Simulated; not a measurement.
# CrSiB3: what a guessed cell relaxes into, part 2 of 2

Where does this trial cell of CrSiB3 go when cell and atoms are let free?

DFT PBE, scalar-relativistic, plane waves, PAW. Earlier steps stand in the parts before.

### Step 5. Outcome

The summary covers parts 1 to 2. Changes of volume or cell count from the first structure of part 1.

| quantity | value |
| --- | --- |
| symmetry at the end (tolerance 0.05 Å) | space group Pm-3m (No. 221) |
| conventional cell | a = 3.929 Å, b = 3.929 Å, c = 3.929 Å, α = 90.00°, β = 90.00°, γ = 90.00° |
| volume | 12.13 Å³/atom |
| energy over the elements | +1.58 eV/atom |
| gap on the mesh | none (metal) |
| total moment | 3.55 μB/cell |

In words: The space group Pm-3m (No. 221) is kept, and the volume per atom grows by 34.6 % from the first guess. The formation energy is positive, so the separate elements lie lower. No finished test with a distortion of lower symmetry is shown, so the end may be a saddle point. Other magnetic orders were not searched.

Wall-clock times with 5 atoms in the input, where recorded: PBE single point, 3.6 s; PBE cell relaxation (2 runs), 25 to 46 s each. They ran on one thread of Arm Neoverse V1. The times give a sense of scale, and aren't a controlled comparison. The hosts were shared, so the times are rough. The program was a development build.
